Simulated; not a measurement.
**SiGeHO (doublet): from a generated start to a stationary point**

Where does this start of SiGeHO (doublet) end when it is relaxed?

Method: UKS PBE0/def2-TZVP; program: unnamed code, Gaussian basis.

## Step 1: The starting structure

4 atoms, charge 0, spin multiplicity 2.

Atoms are counted from 1 here; the program's logs count them from 0.

Bond lengths: O1–Ge2 1.863 Å, O1–H4 0.952 Å, Ge2–Si3 2.385 Å. Angles: Ge2–O1–H4 117.1°, O1–Ge2–Si3 79.3°.

The start was built by rule and, where that kept it together, relaxed with GFN2-xTB. Sticks and bond lists go by distance. No spin-orbit coupling is included. 

## Step 2: The run

in.yaml

```yaml
crystal:
  periodic: [false, false, false]
  atoms:
    - {symbol: O, position_ang: [-1.387979, -0.762860, -0.006691]}
    - {symbol: Ge, position_ang: [-0.169970, 0.647271, 0.005405]}
    - {symbol: Si, position_ang: [1.313301, -1.220259, -0.009989]}
    - {symbol: H, position_ang: [-2.312873, -0.536637, -0.004976]}
basis:
  gaussian: {orbitals: def2-TZVP}
magnetization: {spin_polarized: true, initial_magnetization: 1}
hamiltonian: {xc: pbe0}
relax: {f_tol: 0.004, max_steps: 80}
```

Command:

```sh
$ dft run in.yaml --threads 1 --pin off --events-out ev --progress --plain --max-ram 2176MiB
```

Output:

```text
Functional definition: PBE0
  name "PBE0"
  cite "Adamo & Barone, J. Chem. Phys. 110, 6158 (1999) doi:10.1063/1.478522"
  cite "Perdew, Burke & Ernzerhof, Phys. Rev. Lett. 77, 3865 (1996) doi:10.1103/PhysRevLett.77.3865"
  parent pbe
  parameter a = 0.25
  parameter kappa = 0.804
  parameter beta = 0.06672455060314922
  exchange = (1 - a)*pbe_x(kappa = kappa, mu = beta*pi^2/3) + a*exact_x
  correlation = pbe_c(beta = beta)
864 factors; their error is unknown
mean field evaluation 1: about -66439.4542 eV, gradient 4.0e1 eV
mean field evaluation 2: about -66340.2925 eV, gradient 1.3e2 eV
mean field evaluation 4: about -66444.5034 eV, gradient 9.2e0 eV
mean field evaluation 8: about -66445.0072 eV, gradient 9.0e-2 eV
mean field evaluation 16: about -66445.3153 eV, gradient 4.3e-3 eV
mean field evaluation 32: about -66445.3188 eV, gradient 1.6e-3 eV
mean field -66445.32225726 eV, -2441.8205546972 hartree, gradient 1.8e-5 eV, S^2 0.907749; 4 other end points of the search recorded, 0 dependent functions left out
the calculation of the forces begins
reference -66445.32228137 eV, -2441.8205555832 hartree; 28, 27 occupied and 94, 95 virtual orbitals, 864 factors
relax step   1: F+E_penalty+E_count = -66445.32225726 eV  Δ(F+E_penalty+E_count) = +0.000e0 eV  max|allowed force component| = 1.034e0 eV/Å  Δτ_max = 0.0000 Å  (179 SCF iters, accepted)
these checks for a lower state are left out or cut short: starts, cluster_reference, orbital_swaps, neighbouring_geometries, increment
864 factors; their error is unknown
mean field evaluation 64: about -66444.9813 eV, gradient 3.8e0 eV
mean field -66445.41093504 eV, -2441.8238135455 hartree, gradient 4.2e-6 eV, S^2 0.756025; 1 other end points of the search recorded, 0 dependent functions left out
the calculation of the forces begins
reference -66445.41095867 eV, -2441.8238144140 hartree; 28, 27 occupied and 94, 95 virtual orbitals, 864 factors
relax step   2: F+E_penalty+E_count = -66445.41093504 eV  Δ(F+E_penalty+E_count) = -8.868e-2 eV  max|allowed force component| = 4.649e-1 eV/Å  Δτ_max = 0.1078 Å  (84 SCF iters, accepted)
these checks for a lower state are left out or cut short: starts, cluster_reference, orbital_swaps, neighbouring_geometries, increment
864 factors; their error is unknown
mean field -66445.51604729 eV, -2441.8276763497 hartree, gradient 3.2e-5 eV, S^2 0.756097; 0 other end points of the search recorded, 0 dependent functions left out
the calculation of the forces begins
reference -66445.51607089 eV, -2441.8276772167 hartree; 28, 27 occupied and 94, 95 virtual orbitals, 864 factors
relax step   3: F+E_penalty+E_count = -66445.51604729 eV  Δ(F+E_penalty+E_count) = -1.051e-1 eV  max|allowed force component| = 9.188e-1 eV/Å  Δτ_max = 0.1969 Å  (55 SCF iters, accepted)
these checks for a lower state are left out or cut short: starts, cluster_reference, orbital_swaps, neighbouring_geometries, increment
864 factors; their error is unknown
mean field -66445.73633461 eV, -2441.8357717591 hartree, gradient 2.6e-5 eV, S^2 0.755268; 0 other end points of the search recorded, 0 dependent functions left out
the calculation of the forces begins
reference -66445.73635807 eV, -2441.8357726213 hartree; 28, 27 occupied and 94, 95 virtual orbitals, 864 factors
relax step   4: F+E_penalty+E_count = -66445.73633461 eV  Δ(F+E_penalty+E_count) = -2.203e-1 eV  max|allowed force component| = 1.110e0 eV/Å  Δτ_max = 0.1937 Å  (48 SCF iters, accepted)
these checks for a lower state are left out or cut short: starts, cluster_reference, orbital_swaps, neighbouring_geometries, increment
864 factors; their error is unknown
mean field evaluation 96: about -66445.9448 eV, gradient 1.9e-5 eV
mean field -66445.94475455 eV, -2441.8434310506 hartree, gradient 2.6e-5 eV, S^2 0.754398; 0 other end points of the search recorded, 0 dependent functions left out
the calculation of the forces begins
reference -66445.94477773 eV, -2441.8434319025 hartree; 28, 27 occupied and 94, 95 virtual orbitals, 864 factors
relax step   5: F+E_penalty+E_count = -66445.94475455 eV  Δ(F+E_penalty+E_count) = -2.084e-1 eV  max|allowed force component| = 2.073e0 eV/Å  Δτ_max = 0.1955 Å  (50 SCF iters, accepted)
these checks for a lower state are left out or cut short: starts, cluster_reference, orbital_swaps, neighbouring_geometries, increment
864 factors; their error is unknown
mean field -66446.08585203 eV, -2441.8486162876 hartree, gradient 2.6e-5 eV, S^2 0.754196; 0 other end points of the search recorded, 0 dependent functions left out
the calculation of the forces begins
reference -66446.08587551 eV, -2441.8486171502 hartree; 28, 27 occupied and 94, 95 virtual orbitals, 864 factors
relax step   6: F+E_penalty+E_count = -66446.08585203 eV  Δ(F+E_penalty+E_count) = -1.411e-1 eV  max|allowed force component| = 6.944e-1 eV/Å  Δτ_max = 0.1593 Å  (49 SCF iters, accepted)
these checks for a lower state are left out or cut short: starts, cluster_reference, orbital_swaps, neighbouring_geometries, increment
864 factors; their error is unknown
mean field -66446.11176256 eV, -2441.8495684817 hartree, gradient 2.3e-5 eV, S^2 0.754204; 0 other end points of the search recorded, 0 dependent functions left out
the calculation of the forces begins
reference -66446.11178605 eV, -2441.8495693451 hartree; 28, 27 occupied and 94, 95 virtual orbitals, 864 factors
relax step   7: F+E_penalty+E_count = -66446.11176256 eV  Δ(F+E_penalty+E_count) = -2.591e-2 eV  max|allowed force component| = 1.324e0 eV/Å  Δτ_max = 0.0445 Å  (43 SCF iters, accepted)
these checks for a lower state are left out or cut short: starts, cluster_reference, orbital_swaps, neighbouring_geometries, increment
864 factors; their error is unknown
mean field -66446.15004721 eV, -2441.8509754168 hartree, gradient 4.1e-5 eV, S^2 0.754225; 0 other end points of the search recorded, 0 dependent functions left out
the calculation of the forces begins
reference -66446.15007075 eV, -2441.8509762819 hartree; 28, 27 occupied and 94, 95 virtual orbitals, 864 factors
relax step   8: F+E_penalty+E_count = -66446.15004721 eV  Δ(F+E_penalty+E_count) = -3.828e-2 eV  max|allowed force component| = 4.151e-1 eV/Å  Δτ_max = 0.0835 Å  (46 SCF iters, accepted)
these checks for a lower state are left out or cut short: starts, cluster_reference, orbital_swaps, neighbouring_geometries, increment
864 factors; their error is unknown
mean field evaluation 128: about -66446.1870 eV, gradient 1.8e-5 eV
mean field -66446.18699645 eV, -2441.8523332765 hartree, gradient 3.6e-5 eV, S^2 0.754548; 0 other end points of the search recorded, 0 dependent functions left out
the calculation of the forces begins
reference -66446.18701983 eV, -2441.8523341357 hartree; 28, 27 occupied and 94, 95 virtual orbitals, 864 factors
relax step   9: F+E_penalty+E_count = -66446.18699645 eV  Δ(F+E_penalty+E_count) = -3.695e-2 eV  max|allowed force component| = 2.803e-1 eV/Å  Δτ_max = 0.1864 Å  (54 SCF iters, accepted)
these checks for a lower state are left out or cut short: starts, cluster_reference, orbital_swaps, neighbouring_geometries, increment
864 factors; their error is unknown
mean field -66446.15021197 eV, -2441.8509814717 hartree, gradient 2.9e-5 eV, S^2 0.754611; 0 other end points of the search recorded, 0 dependent functions left out
the calculation of the forces begins
reference -66446.15023529 eV, -2441.8509823286 hartree; 28, 27 occupied and 94, 95 virtual orbitals, 864 factors
relax step  10: F+E_penalty+E_count = -66446.15021197 eV  Δ(F+E_penalty+E_count) = +3.678e-2 eV  max|allowed force component| = 1.198e0 eV/Å  Δτ_max = 0.0961 Å  (50 SCF iters, rejected (line search))
these checks for a lower state are left out or cut short: starts, cluster_reference, orbital_swaps, neighbouring_geometries, increment
864 factors; their error is unknown
mean field -66446.20062032 eV, -2441.8528339444 hartree, gradient 3.5e-5 eV, S^2 0.754728; 0 other end points of the search recorded, 0 dependent functions left out
the calculation of the forces begins
reference -66446.20064355 eV, -2441.8528347982 hartree; 28, 27 occupied and 94, 95 virtual orbitals, 864 factors
relax step  11: F+E_penalty+E_count = -66446.20062032 eV  Δ(F+E_penalty+E_count) = -1.362e-2 eV  max|allowed force component| = 1.159e-1 eV/Å  Δτ_max = 0.0479 Å  (50 SCF iters, accepted)
these checks for a lower state are left out or cut short: starts, cluster_reference, orbital_swaps, neighbouring_geometries, increment
864 factors; their error is unknown
mean field -66446.20567476 eV, -2441.8530196914 hartree, gradient 1.1e-5 eV, S^2 0.755104; 0 other end points of the search recorded, 0 dependent functions left out
the calculation of the forces begins
reference -66446.20569792 eV, -2441.8530205428 hartree; 28, 27 occupied and 94, 95 virtual orbitals, 864 factors
relax step  12: F+E_penalty+E_count = -66446.20567476 eV  Δ(F+E_penalty+E_count) = -5.054e-3 eV  max|allowed force component| = 5.563e-1 eV/Å  Δτ_max = 0.0973 Å  (50 SCF iters, accepted)
these checks for a lower state are left out or cut short: starts, cluster_reference, orbital_swaps, neighbouring_geometries, increment
864 factors; their error is unknown
mean field evaluation 160: about -66446.2115 eV, gradient 2.1e-5 eV
mean field -66446.21153873 eV, -2441.8532351887 hartree, gradient 2.1e-5 eV, S^2 0.755042; 0 other end points of the search recorded, 0 dependent functions left out
the calculation of the forces begins
reference -66446.21156186 eV, -2441.8532360387 hartree; 28, 27 occupied and 94, 95 virtual orbitals, 864 factors
relax step  13: F+E_penalty+E_count = -66446.21153873 eV  Δ(F+E_penalty+E_count) = -5.864e-3 eV  max|allowed force component| = 3.876e-2 eV/Å  Δτ_max = 0.0218 Å  (49 SCF iters, accepted)
these checks for a lower state are left out or cut short: starts, cluster_reference, orbital_swaps, neighbouring_geometries, increment
864 factors; their error is unknown
mean field -66446.21163448 eV, -2441.8532387074 hartree, gradient 1.1e-5 eV, S^2 0.755041; 0 other end points of the search recorded, 0 dependent functions left out
the calculation of the forces begins
reference -66446.21165762 eV, -2441.8532395575 hartree; 28, 27 occupied and 94, 95 virtual orbitals, 864 factors
relax step  14: F+E_penalty+E_count = -66446.21163448 eV  Δ(F+E_penalty+E_count) = -9.575e-5 eV  max|allowed force component| = 1.001e-2 eV/Å  Δτ_max = 0.0033 Å  (49 SCF iters, accepted)
these checks for a lower state are left out or cut short: starts, cluster_reference, orbital_swaps, neighbouring_geometries, increment
864 factors; their error is unknown
mean field -66446.21163843 eV, -2441.8532388523 hartree, gradient 1.9e-5 eV, S^2 0.755038; 0 other end points of the search recorded, 0 dependent functions left out
the calculation of the forces begins
reference -66446.21166156 eV, -2441.8532397023 hartree; 28, 27 occupied and 94, 95 virtual orbitals, 864 factors
relax step  15: F+E_penalty+E_count = -66446.21163843 eV  Δ(F+E_penalty+E_count) = -3.943e-6 eV  max|allowed force component| = 7.014e-3 eV/Å  Δτ_max = 0.0019 Å  (39 SCF iters, accepted)
these checks for a lower state are left out or cut short: starts, cluster_reference, orbital_swaps, neighbouring_geometries, increment
864 factors; their error is unknown
mean field -66446.21164260 eV, -2441.8532390057 hartree, gradient 1.6e-5 eV, S^2 0.755038; 0 other end points of the search recorded, 0 dependent functions left out
the calculation of the forces begins
reference -66446.21166573 eV, -2441.8532398558 hartree; 28, 27 occupied and 94, 95 virtual orbitals, 864 factors
relax step  16: F+E_penalty+E_count = -66446.21164260 eV  Δ(F+E_penalty+E_count) = -4.174e-6 eV  max|allowed force component| = 4.210e-4 eV/Å  Δτ_max = 0.0008 Å  (37 SCF iters, accepted)
864 factors; their error is unknown
mean field evaluation 192: about -66446.2115 eV, gradient 2.3e-2 eV
mean field -66446.21164260 eV, -2441.8532390057 hartree, gradient 1.6e-5 eV, S^2 0.755038; 5 other end points of the search recorded, 0 dependent functions left out
the calculation of the forces begins
reference -66446.21166573 eV, -2441.8532398558 hartree; 28, 27 occupied and 94, 95 virtual orbitals, 864 factors
Total energy: -66446.21166573 eV, -2441.8532398558 hartree
Atom 0 at    -1.152193    -0.681465     0.304359 Å, force    -0.000421    -0.000213    -0.000190 eV/Å
Atom 1 at    -0.018940     1.042858    -0.060993 Å, force     0.000101     0.000020    -0.000018 eV/Å
Atom 2 at     0.523034    -1.242049    -0.060355 Å, force    -0.000067     0.000089    -0.000012 eV/Å
Atom 3 at    -1.909422    -0.991828    -0.199261 Å, force     0.000387     0.000104     0.000220 eV/Å
Dipole moment:    -0.245176    -0.028345    -0.131179 e Å
```

Wall time 2.5 min (1 thread of Intel Xeon Platinum 8259CL at 2.50GHz, shared host); peak memory 0.47 GiB.

Relaxation path: (the energy doesn't fall at every step)

```csv
step,energy from step 1 (eV),largest force component (eV/Å)
1,0.0000,1.0343
2,-0.0887,0.4649
3,-0.1938,0.9188
4,-0.4141,1.1100
5,-0.6225,2.0725
6,-0.7636,0.6944
7,-0.7895,1.3240
8,-0.8278,0.4151
9,-0.8647,0.2803
10,-0.8280,1.1979
11,-0.8784,0.1159
12,-0.8834,0.5563
13,-0.8893,0.0388
14,-0.8894,0.0100
15,-0.8894,0.0070
16,-0.8894,0.0004
```

Bonds that changed most:

```csv
bond,before (Å),after (Å),change (Å)
O1–Si3,2.740,1.804,-0.936
O1–Ge2,1.863,2.095,+0.232
Ge2–Si3,2.385,2.348,-0.037
O1–H4,0.952,0.961,+0.009
```

Mulliken charges at the end point, from the report:

```csv
atom,value (e)
O1,-0.48
Ge2,0.07
Si3,0.07
H4,0.34
```

At the end: Bond lengths: O1–Ge2 2.095 Å, O1–Si3 1.804 Å, O1–H4 0.961 Å, Ge2–Si3 2.348 Å. Angles: Ge2–O1–Si3 73.6°, Ge2–O1–H4 126.9°, Si3–O1–H4 121.7°, O1–Ge2–Si3 47.5°, O1–Si3–Ge2 58.9°.

## Step 3: What came out

```
                  quantity           value
                     steps              16
             energy gained        0.889 eV
shift from the start (rms)         0.585 Å
              total energy  -66446.2117 eV
             dipole moment          1.34 D
                      ⟨S²⟩           0.755
```

By distance, O1–Si3 formed. O1–Si3 went from 2.740 to 1.804 Å. No vibrations were run, so this is a stationary point, not a proven minimum, and this spin need not be the ground state's.
